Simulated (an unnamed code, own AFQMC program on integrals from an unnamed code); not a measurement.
**WN2+ (sextet): quantum Monte Carlo beside coupled cluster, def2-SVP**

How near does AFQMC come to the top of the ladder for WN2+ (sextet)?

Computed with the unnamed code, Gaussian basis, and an in-house AFQMC program on its integrals; all values are calculated. Level: def2-SVP, frozen cores.

The runs, in order: PBE (unrestricted); r2SCAN (unrestricted); PBE0 (unrestricted); B3LYP (unrestricted); wB97M-V (unrestricted); B2PLYP (unrestricted); CCSD(T) on ROHF; CCSDT(Q) on ROHF; CCSD(T) on UHF; CCSDT(Q) on UHF; CCSD(T) on UHF; CCSD(T) on UHF; Phaseless AFQMC, CISD trial on UHF.

4 further runs of the same task are left out: 4 that didn't finish.

### 1 The system

The geometry is a PBE0/def2-TZVP stationary point (not a proven minimum) of the parent state, kept for this charge and spin. No spin-orbit coupling is included. Elements past krypton take def2 core potentials.

3 atoms, charge 1, spin multiplicity 6.

Atoms are counted from 1 here; the program's logs count them from 0.

Bond lengths: W1–N2 1.660 Å, W1–N3 2.037 Å. Angles: N2–W1–N3 104.7°.

Geometry (Å):

```xyz
3

W     0.0000    0.1391   -0.0577
N     0.0000   -1.1807   -1.0648
N     0.0000   -0.6456    1.8225
```

### 2 PBE (unrestricted)

Contents of in.yaml:

```yaml
crystal:
  periodic: [false, false, false]
  atoms:
    - {symbol: W, position_ang: [0.000000, 0.139145, -0.057727]}
    - {symbol: N, position_ang: [0.000000, -1.180739, -1.064829]}
    - {symbol: N, position_ang: [0.000000, -0.645561, 1.822504]}
basis:
  gaussian: {orbitals: def2-SVP}
total_charge: 1
magnetization: {spin_polarized: true, initial_magnetization: 5}
hamiltonian: {xc: {name: PBE}}
output: {orbitals: {seedname: orbitals}}
```

The run is started by

```sh
$ dft run in.yaml --threads 1 --pin off --events-out ev --progress --plain --max-ram 5632MiB --backend cpu
```

Output:

```text
Functional definition: PBE
  name "PBE"
  cite "Perdew, Burke & Ernzerhof, Phys. Rev. Lett. 77, 3865 (1996) doi:10.1103/PhysRevLett.77.3865"
  parent pbe
  parameter kappa = 0.804
  parameter beta = 0.06672455060314922
  exchange = pbe_x(kappa = kappa, mu = beta*pi^2/3)
  correlation = pbe_c(beta = beta)
651 factors; their error is unknown
mean field evaluation 1: about -4760.1612 eV, gradient 7.7e1 eV
mean field evaluation 2: about -4541.0460 eV, gradient 1.5e2 eV
mean field evaluation 4: about -4716.4399 eV, gradient 1.0e2 eV
mean field evaluation 8: about -4784.5566 eV, gradient 1.3e1 eV
mean field evaluation 16: about -4785.3442 eV, gradient 7.8e-2 eV
mean field evaluation 32: about -4784.1496 eV, gradient 1.8e-1 eV
mean field evaluation 64: about -4784.1766 eV, gradient 7.1e-1 eV
mean field evaluation 96: about -4782.1735 eV, gradient 5.7e0 eV
mean field -4785.34421757 eV, -175.8581563729 hartree, gradient 1.9e-5 eV, S^2 8.763485; 10 other end points of the search recorded, 0 dependent functions left out
reference -4785.34426745 eV, -175.8581582061 hartree; 16, 11 occupied and 44, 49 virtual orbitals, 651 factors
Total energy: -4785.34426745 eV, -175.8581582061 hartree
```

Wall time 8 s (1 thread of AMD EPYC 7R13 (Zen 3), shared host); peak memory 1.7 GiB.

From the report: ⟨S²⟩ of the determinant 8.763 (pure sextet: 8.75).

### 3 r2SCAN (unrestricted)

in.yaml: that of step 2 with these lines changed.

```diff
@@ -10,3 +10,2 @@
 magnetization: {spin_polarized: true, initial_magnetization: 5}
-hamiltonian: {xc: {name: PBE}}
-output: {orbitals: {seedname: orbitals}}
+hamiltonian: {xc: {name: r2SCAN}}
```

The command is unchanged.

Output, shortened:

```text
Functional definition: r2SCAN
  name "r2SCAN"
  cite "Furness, Kaplan, Ning, Perdew & Sun, J. Phys. Chem. Lett. 11, 8208 (2020) doi:10.1021/acs.jpclett.0c02405"
  cite "Furness, Kaplan, Ning, Perdew & Sun, J. Phys. Chem. Lett. 11, 9248 (2020) doi:10.1021/acs.jpclett.0c03077"
  parent r2scan
[...]
651 factors; their error is unknown
[...]
mean field -4786.94580386 eV, -175.9170135834 hartree, gradient 1.2e-5 eV, S^2 8.775796; 7 other end points of the search recorded, 0 dependent functions left out
reference -4786.94582800 eV, -175.9170144707 hartree; 16, 11 occupied and 44, 49 virtual orbitals, 651 factors
Total energy: -4786.94582800 eV, -175.9170144707 hartree
```

It took 14 s on 1 thread of AMD EPYC 7R13 (Zen 3), shared host; peak memory 1.7 GiB.

From the report: ⟨S²⟩ of the determinant 8.776 (pure sextet: 8.75).

### 4 PBE0 (unrestricted)

in.yaml: that of step 3 with these lines changed.

```diff
@@ -10,2 +10,3 @@
 magnetization: {spin_polarized: true, initial_magnetization: 5}
-hamiltonian: {xc: {name: r2SCAN}}
+hamiltonian: {xc: {name: PBE0}}
+output: {orbitals: {seedname: orbitals}}
```

The command is unchanged.

Output, shortened:

```text
Functional definition: PBE0
  name "PBE0"
  cite "Adamo & Barone, J. Chem. Phys. 110, 6158 (1999) doi:10.1063/1.478522"
  cite "Perdew, Burke & Ernzerhof, Phys. Rev. Lett. 77, 3865 (1996) doi:10.1103/PhysRevLett.77.3865"
  parent pbe
[...]
597 factors; integrals over basis functions are off by at most 1.0e-3 eV
[...]
mean field -4783.53277459 eV, -175.7915870711 hartree, gradient 3.4e-5 eV, S^2 8.775550; 3 other end points of the search recorded, 0 dependent functions left out
reference -4783.53281209 eV, -175.7915884492 hartree; 16, 11 occupied and 44, 49 virtual orbitals, 597 factors
Total energy: -4783.53281209 eV, -175.7915884492 hartree
```

Wall time 2.8 s (1 thread of AMD EPYC 7R13 (Zen 3), shared host); peak memory 1.7 GiB.

From the report: ⟨S²⟩ of the determinant 8.776 (pure sextet: 8.75).

### 5 B3LYP (unrestricted)

in.yaml: that of step 4 with these lines changed.

```diff
@@ -10,3 +10,2 @@
 magnetization: {spin_polarized: true, initial_magnetization: 5}
-hamiltonian: {xc: {name: PBE0}}
-output: {orbitals: {seedname: orbitals}}
+hamiltonian: {xc: {name: B3LYP}}
```

Same command.

Output, shortened:

```text
Functional definition: B3LYP
  name "B3LYP"
  cite "Stephens, Devlin, Chabalowski & Frisch, J. Phys. Chem. 98, 11623 (1994) doi:10.1021/j100096a001"
  cite "Becke, Phys. Rev. A 38, 3098 (1988) doi:10.1103/PhysRevA.38.3098"
  cite "Lee, Yang & Parr, Phys. Rev. B 37, 785 (1988) doi:10.1103/PhysRevB.37.785"
  cite "Vosko, Wilk & Nusair, Can. J. Phys. 58, 1200 (1980) doi:10.1139/p80-159"
[...]
597 factors; integrals over basis functions are off by at most 1.0e-3 eV
[...]
mean field -4787.74529963 eV, -175.9463945111 hartree, gradient 9.5e-6 eV, S^2 8.773340; 6 other end points of the search recorded, 0 dependent functions left out
reference -4787.74552187 eV, -175.9464026783 hartree; 16, 11 occupied and 44, 49 virtual orbitals, 597 factors
Total energy: -4787.74552187 eV, -175.9464026783 hartree
```

It took 3.4 s on 1 thread of AMD EPYC 7R13 (Zen 3), shared host; peak memory 1.7 GiB.

From the report: ⟨S²⟩ of the determinant 8.773 (pure sextet: 8.75).

### 6 wB97M-V (unrestricted)

in.yaml: that of step 5 with these lines changed.

```diff
@@ -10,2 +10,3 @@
 magnetization: {spin_polarized: true, initial_magnetization: 5}
-hamiltonian: {xc: {name: B3LYP}}
+hamiltonian: {xc: {name: wB97M-V}}
+output: {orbitals: {seedname: orbitals}}
```

Launched as before.

Output, shortened:

```text
Functional definition: wB97M-V
  name "wB97M-V"
  cite "Mardirossian & Head-Gordon, J. Chem. Phys. 144, 214110 (2016) doi:10.1063/1.4952647"
  cite "Becke, J. Chem. Phys. 107, 8554 (1997) doi:10.1063/1.475007"
  cite "Vydrov & Van Voorhis, J. Chem. Phys. 133, 244103 (2010) doi:10.1063/1.3521275"
  # Of w^i u^j: cxij and so on, Table III.
[...]
  gx(w, u) = 1 - cx + cx01*u + cx10*w
  gss(w, u) = css00 + css04*u^4 + css10*w + css20*w^2 + css43*w^4*u^3
  gos(w, u) = cos00 + cos10*w + (cos20 + cos21*u)*w^2 + (cos60 + cos61*u)*w^6
[...]
      + integral(e_c_pw_mod_opposite_spin*gos(b97_w_opposite, b97_u_opposite)) + vv10(b, c)
597 factors; integrals over basis functions are off by at most 1.0e-3 eV
135 factors; integrals over basis functions are off by at most 6.1e-4 eV
[...]
mean field -4783.60922177 eV, -175.7943964531 hartree, gradient 3.8e-5 eV, S^2 8.772315; 2 other end points of the search recorded, 0 dependent functions left out
reference -4783.60927858 eV, -175.7943985410 hartree; 16, 11 occupied and 44, 49 virtual orbitals, 597 factors
Total energy: -4783.60927858 eV, -175.7943985410 hartree
```

Run time: 11 s. Hardware: 1 thread of AMD EPYC 7R13 (Zen 3), shared host; peak memory 1.7 GiB.

From the report: ⟨S²⟩ of the determinant 8.772 (pure sextet: 8.75).

### 7 B2PLYP (unrestricted)

in.yaml: that of step 6 with these lines changed.

```diff
@@ -10,3 +10,3 @@
 magnetization: {spin_polarized: true, initial_magnetization: 5}
-hamiltonian: {xc: {name: wB97M-V}}
-output: {orbitals: {seedname: orbitals}}
+hamiltonian: {xc: {name: B2PLYP}}
+correlation: {electrons: outside_noble_gas}
```

The command is unchanged.

Output, shortened:

```text
Functional definition: B2PLYP
  name "B2PLYP"
  cite "Grimme, J. Chem. Phys. 124, 034108 (2006) doi:10.1063/1.2148954"
  cite "Becke, Phys. Rev. A 38, 3098 (1988) doi:10.1103/PhysRevA.38.3098"
  cite "Lee, Yang & Parr, Phys. Rev. B 37, 785 (1988) doi:10.1103/PhysRevB.37.785"
[...]
597 factors; integrals over basis functions are off by at most 1.0e-3 eV
[...]
mean field -4775.33308984 eV, -175.4902542146 hartree, gradient 5.4e-6 eV, S^2 8.803726; 5 other end points of the search recorded, 0 dependent functions left out
6 core orbitals not correlated: weight in the atoms' cores, before any rotation towards them, 0.988 or more for the frozen orbitals, at most 0.007 for the correlated occupied ones
reference -4775.33322921 eV, -175.4902593363 hartree; 10, 5 occupied and 44, 49 virtual orbitals, 597 factors
second order -15.34866071 eV of doubles, -0.00000000 eV of singles
Total energy: -4779.47736760 eV, -175.6425536132 hartree
```

Run time: 7 s. Hardware: 1 thread of AMD EPYC 7R13 (Zen 3), shared host; peak memory 1.7 GiB.

From the report: ⟨S²⟩ of the determinant 8.804 (pure sextet: 8.75).

### 8 CCSD(T) on ROHF

in.yaml: that of step 7 with these lines changed.

```diff
@@ -9,4 +9,3 @@
 total_charge: 1
-magnetization: {spin_polarized: true, initial_magnetization: 5}
-hamiltonian: {xc: {name: B2PLYP}}
-correlation: {electrons: outside_noble_gas}
+magnetization: {spin_polarized: false, initial_magnetization: 5}
+correlation: {method: ccsd_t, electrons: outside_noble_gas, hamiltonian_folder: ham}
```

The run is started by

```sh
$ dft run in.yaml --threads 1 --pin off --events-out ev --progress --plain --max-ram 16896MiB --backend cuda --devices 0, --max-vram 18GiB
```

Output, shortened:

```text
Functional definition: HF
  name "HF"
  cite "Fock, Z. Phys. 61, 126 (1930) doi:10.1007/BF01340294"
  parent pbe
[...]
597 factors; integrals over basis functions are off by at most 1.0e-3 eV
[...]
mean field -4754.27978008 eV, -174.7165593513 hartree, gradient 2.0e-6 eV, S^2 8.750000; 20 other end points of the search recorded, 0 dependent functions left out
[...]
determinant -4754.27978008 eV, -174.7165593513 hartree, with singles and doubles -4765.39750584 eV, -175.1251282372 hartree
determinant -4753.28560465 eV, -174.6800240783 hartree, with singles and doubles -4764.35744914 eV, -175.0869068584 hartree
determinant -4753.08295364 eV, -174.6725767909 hartree, with singles and doubles -4763.76913936 eV, -175.0652868727 hartree
determinant -4752.99001680 eV, -174.6691614252 hartree, with singles and doubles -4763.72872061 eV, -175.0638015109 hartree
[...]
determinant -4750.88473799 eV, -174.5917938557 hartree, with singles and doubles -4761.36536666 eV, -174.9769498555 hartree
determinant -4754.27978008 eV, -174.7165593513 hartree, with singles and doubles -4765.40821481 eV, -175.1255217846 hartree
determinant -4752.73872912 eV, -174.6599267733 hartree, with singles and doubles -4765.28794858 eV, -175.1211020822 hartree
[...]
unrestricted determinant -4755.01755924 eV, -174.7436722355 hartree, S^2 9.5246
6 core orbitals not correlated: weight in the atoms' cores, before any rotation towards them, 0.985 or more for the frozen orbitals, at most 0.011 for the correlated occupied ones
reference -4754.27978008 eV, -174.7165593513 hartree; 10, 5 occupied and 44, 49 virtual orbitals, 597 factors
second order -11.64001898 eV of doubles, -0.08262902 eV of singles
cycle   1  -11.12843828 eV  change   -3.5e-6 eV  update   5.0e-6
perturbative correction -0.60093754 eV, -0.0220840474 hartree
Total energy: -4766.00915590 eV, -175.1476059625 hartree
```

It took 46 s on 1 × NVIDIA H100 80GB HBM3 with 1 thread of AMD EPYC 7R13 (Zen 3), shared host; peak host memory 1.7 GiB.

From the report: correlation -11.7294 eV; T1 0.045; largest double amplitude 0.06.

This run also writes the integrals to the folder ham.

### 9 CCSDT(Q) on ROHF

in.yaml: that of step 8 with these lines changed.

```diff
@@ -10,2 +10,2 @@
 magnetization: {spin_polarized: false, initial_magnetization: 5}
-correlation: {method: ccsd_t, electrons: outside_noble_gas, hamiltonian_folder: ham}
+correlation: {method: ccsdt_q, electrons: outside_noble_gas}
```

The command is unchanged.

Output, shortened:

```text
Functional definition: HF
  name "HF"
  cite "Fock, Z. Phys. 61, 126 (1930) doi:10.1007/BF01340294"
  parent pbe
[...]
1143 factors; integrals over basis functions are off by at most 1.4e-7 eV
[...]
mean field -4754.27995876 eV, -174.7165659179 hartree, gradient 2.0e-6 eV, S^2 8.750000; 20 other end points of the search recorded, 0 dependent functions left out
[...]
determinant -4754.27995876 eV, -174.7165659179 hartree, with singles and doubles -4765.39765818 eV, -175.1251338356 hartree
determinant -4753.28576093 eV, -174.6800298213 hartree, with singles and doubles -4764.35759593 eV, -175.0869122530 hartree
determinant -4753.08312238 eV, -174.6725829918 hartree, with singles and doubles -4763.76929070 eV, -175.0652924345 hartree
determinant -4752.99018346 eV, -174.6691675496 hartree, with singles and doubles -4763.72887305 eV, -175.0638071133 hartree
[...]
determinant -4750.88489719 eV, -174.5917997061 hartree, with singles and doubles -4761.36553092 eV, -174.9769558918 hartree
determinant -4754.27995876 eV, -174.7165659179 hartree, with singles and doubles -4765.40836714 eV, -175.1255273825 hartree
determinant -4752.73889885 eV, -174.6599330104 hartree, with singles and doubles -4765.28809511 eV, -175.1211074670 hartree
[...]
unrestricted determinant -4755.01772817 eV, -174.7436784434 hartree, S^2 9.5246
6 core orbitals not correlated: weight in the atoms' cores, before any rotation towards them, 0.985 or more for the frozen orbitals, at most 0.011 for the correlated occupied ones
reference -4754.27995876 eV, -174.7165659179 hartree; 10, 5 occupied and 44, 49 virtual orbitals, 1143 factors
second order -11.64001235 eV of doubles, -0.08262903 eV of singles
cycle   1  -9.86259233 eV  change     1.9e0 eV  update   2.5e-1
[...]
cycle  36  -11.75447308 eV  change   -2.7e-7 eV  update   7.4e-7
perturbative correction -0.10480061 eV, -0.0038513512 hartree
Total energy: -4766.13923245 eV, -175.1523861874 hartree
```

It took 65 s on 1 × NVIDIA H100 80GB HBM3 with 1 thread of AMD EPYC 7R13 (Zen 3), shared host; peak host memory 1.7 GiB.

From the report: correlation -11.8593 eV; T1 0.051; largest double amplitude 0.06.

### 10 CCSD(T) on UHF

in.yaml: that of step 9 with these lines changed.

```diff
@@ -9,3 +9,3 @@
 total_charge: 1
-magnetization: {spin_polarized: false, initial_magnetization: 5}
-correlation: {method: ccsdt_q, electrons: outside_noble_gas}
+magnetization: {spin_polarized: true, initial_magnetization: 5}
+correlation: {method: ccsd_t, electrons: outside_noble_gas, hamiltonian_folder: ham}
```

Launched as before.

Output, shortened:

```text
Functional definition: HF
  name "HF"
  cite "Fock, Z. Phys. 61, 126 (1930) doi:10.1007/BF01340294"
  parent pbe
[...]
597 factors; integrals over basis functions are off by at most 1.0e-3 eV
[...]
mean field -4755.01755924 eV, -174.7436722355 hartree, gradient 2.9e-6 eV, S^2 9.524630; 25 other end points of the search recorded, 0 dependent functions left out
determinant -4755.01755924 eV, -174.7436722355 hartree, with singles and doubles -4765.42201263 eV, -175.1260288449 hartree
determinant -4753.40962971 eV, -174.6845819151 hartree, with singles and doubles -4763.95616935 eV, -175.0721600982 hartree
determinant -4753.36583071 eV, -174.6829723317 hartree, with singles and doubles -4763.85296983 eV, -175.0683675856 hartree
determinant -4753.33339904 eV, -174.6817804895 hartree, with singles and doubles -4763.86923356 eV, -175.0689652667 hartree
[...]
determinant -4751.94604742 eV, -174.6307962578 hartree, with singles and doubles -4761.04221963 eV, -174.9650744209 hartree
determinant -4751.73548634 eV, -174.6230582812 hartree, with singles and doubles -4762.14887271 eV, -175.0057431717 hartree
determinant -4751.59267145 eV, -174.6178099305 hartree, with singles and doubles -4761.07220813 eV, -174.9661764780 hartree
6 core orbitals not correlated: weight in the atoms' cores, before any rotation towards them, 0.976 or more for the frozen orbitals, at most 0.018 for the correlated occupied ones
reference -4755.01755924 eV, -174.7436722355 hartree; 10, 5 occupied and 44, 49 virtual orbitals, 597 factors
second order -9.05926598 eV of doubles, -0.00000000 eV of singles
cycle   1  -10.41590351 eV  change   -1.1e-2 eV  update   9.7e-3
[...]
cycle  17  -10.44936997 eV  change   -3.3e-6 eV  update   1.9e-6
perturbative correction -0.50642137 eV, -0.0186106420 hartree
Total energy: -4765.97335058 eV, -175.1462901410 hartree
```

Run time: 35 s. Hardware: 1 × NVIDIA H100 80GB HBM3 with 1 thread of AMD EPYC 7R13 (Zen 3), shared host; peak host memory 1.7 GiB.

From the report: ⟨S²⟩ of the determinant 9.525 (pure sextet: 8.75); correlation -10.9558 eV; T1 0.095; largest double amplitude 0.09. The determinant is far from a pure spin state, so its energy mixes those of several spin states (harmless only where they are near-degenerate, as at dissociation).

This run also writes the integrals to the folder ham.

### 11 CCSDT(Q) on UHF

in.yaml: that of step 10 with these lines changed.

```diff
@@ -10,2 +10,2 @@
 magnetization: {spin_polarized: true, initial_magnetization: 5}
-correlation: {method: ccsd_t, electrons: outside_noble_gas, hamiltonian_folder: ham}
+correlation: {method: ccsdt_q, electrons: outside_noble_gas}
```

Same command.

Output, shortened:

```text
Functional definition: HF
  name "HF"
  cite "Fock, Z. Phys. 61, 126 (1930) doi:10.1007/BF01340294"
  parent pbe
[...]
1143 factors; integrals over basis functions are off by at most 1.4e-7 eV
[...]
mean field -4755.01772817 eV, -174.7436784434 hartree, gradient 2.9e-6 eV, S^2 9.524621; 25 other end points of the search recorded, 0 dependent functions left out
determinant -4755.01772817 eV, -174.7436784434 hartree, with singles and doubles -4765.42216870 eV, -175.1260345807 hartree
determinant -4753.40979417 eV, -174.6845879589 hartree, with singles and doubles -4763.95631308 eV, -175.0721653800 hartree
determinant -4753.36599795 eV, -174.6829784774 hartree, with singles and doubles -4763.85312048 eV, -175.0683731219 hartree
determinant -4753.33357098 eV, -174.6817868082 hartree, with singles and doubles -4763.86939018 eV, -175.0689710226 hartree
[...]
determinant -4751.94621439 eV, -174.6308023941 hartree, with singles and doubles -4761.04238142 eV, -174.9650803667 hartree
determinant -4751.73565917 eV, -174.6230646325 hartree, with singles and doubles -4762.14903029 eV, -175.0057489627 hartree
determinant -4751.59283190 eV, -174.6178158271 hartree, with singles and doubles -4761.07236245 eV, -174.9661821495 hartree
6 core orbitals not correlated: weight in the atoms' cores, before any rotation towards them, 0.976 or more for the frozen orbitals, at most 0.018 for the correlated occupied ones
reference -4755.01772817 eV, -174.7436784434 hartree; 10, 5 occupied and 44, 49 virtual orbitals, 1143 factors
second order -9.05928131 eV of doubles, -0.00000000 eV of singles
cycle   1  -8.86825838 eV  change    1.9e-1 eV  update   2.0e-1
[...]
cycle  37  -11.05870986 eV  change   -4.2e-7 eV  update   1.4e-6
perturbative correction -0.12708798 eV, -0.0046703972 hartree
Total energy: -4766.20352601 eV, -175.1547489321 hartree
```

Run time: 49 s. Hardware: 1 × NVIDIA H100 80GB HBM3 with 1 thread of AMD EPYC 7R13 (Zen 3), shared host; peak host memory 1.7 GiB.

From the report: ⟨S²⟩ of the determinant 9.525 (pure sextet: 8.75); correlation -11.1858 eV; T1 0.106; largest double amplitude 0.10. The determinant is far from a pure spin state, so its energy mixes those of several spin states (harmless only where they are near-degenerate, as at dissociation).

### 12 CCSD(T) on UHF

in.yaml: that of step 11 with these lines changed.

```diff
@@ -7,5 +7,5 @@
 basis:
-  gaussian: {orbitals: def2-SVP}
+  gaussian: {orbitals: def2-TZVPP}
 total_charge: 1
 magnetization: {spin_polarized: true, initial_magnetization: 5}
-correlation: {method: ccsdt_q, electrons: outside_noble_gas}
+correlation: {method: ccsd_t, electrons: outside_noble_gas}
```

The command is unchanged.

Output, shortened:

```text
Functional definition: HF
  name "HF"
  cite "Fock, Z. Phys. 61, 126 (1930) doi:10.1007/BF01340294"
  parent pbe
[...]
771 factors; integrals over basis functions are off by at most 7.8e-4 eV
[...]
mean field -4759.12908047 eV, -174.8947678537 hartree, gradient 9.3e-6 eV, S^2 9.509286; 28 other end points of the search recorded, 0 dependent functions left out
determinant -4759.12908047 eV, -174.8947678537 hartree, with singles and doubles -4771.61700134 eV, -175.3536904809 hartree
determinant -4758.06740134 eV, -174.8557518654 hartree, with singles and doubles -4771.04331159 eV, -175.3326077718 hartree
determinant -4757.80095128 eV, -174.8459600062 hartree, with singles and doubles -4770.59184709 eV, -175.3160167573 hartree
determinant -4757.77922715 eV, -174.8451616593 hartree, with singles and doubles -4770.45934343 eV, -175.3111473377 hartree
[...]
determinant -4756.36395456 eV, -174.7931513507 hartree, with singles and doubles -4768.96543667 eV, -175.2562472766 hartree
determinant -4756.34279075 eV, -174.7923735950 hartree, with singles and doubles -4767.54567601 eV, -175.2040720350 hartree
determinant -4756.11243910 eV, -174.7839083283 hartree, with singles and doubles -4767.52864541 eV, -175.2034461720 hartree
6 core orbitals not correlated: weight in the atoms' cores, before any rotation towards them, 0.976 or more for the frozen orbitals, at most 0.018 for the correlated occupied ones
reference -4759.12908047 eV, -174.8947678537 hartree; 10, 5 occupied and 102, 107 virtual orbitals, 771 factors
second order -11.32110156 eV of doubles, -0.00000000 eV of singles
cycle   1  -12.40610613 eV  change   -9.3e-1 eV  update   3.6e-2
[...]
cycle  17  -12.54297355 eV  change   -1.2e-5 eV  update   7.9e-6
perturbative correction -0.77621912 eV, -0.0285255265 hartree
Total energy: -4772.44827313 eV, -175.3842391560 hartree
```

Run time: 38 s. Hardware: 1 × NVIDIA H100 80GB HBM3 with 1 thread of AMD EPYC 7R13 (Zen 3), shared host; peak host memory 1.7 GiB.

From the report: ⟨S²⟩ of the determinant 9.509 (pure sextet: 8.75); correlation -13.3192 eV; T1 0.095; largest double amplitude 0.06. The determinant is far from a pure spin state, so its energy mixes those of several spin states (harmless only where they are near-degenerate, as at dissociation).

(Continued in part 2 of 2.)
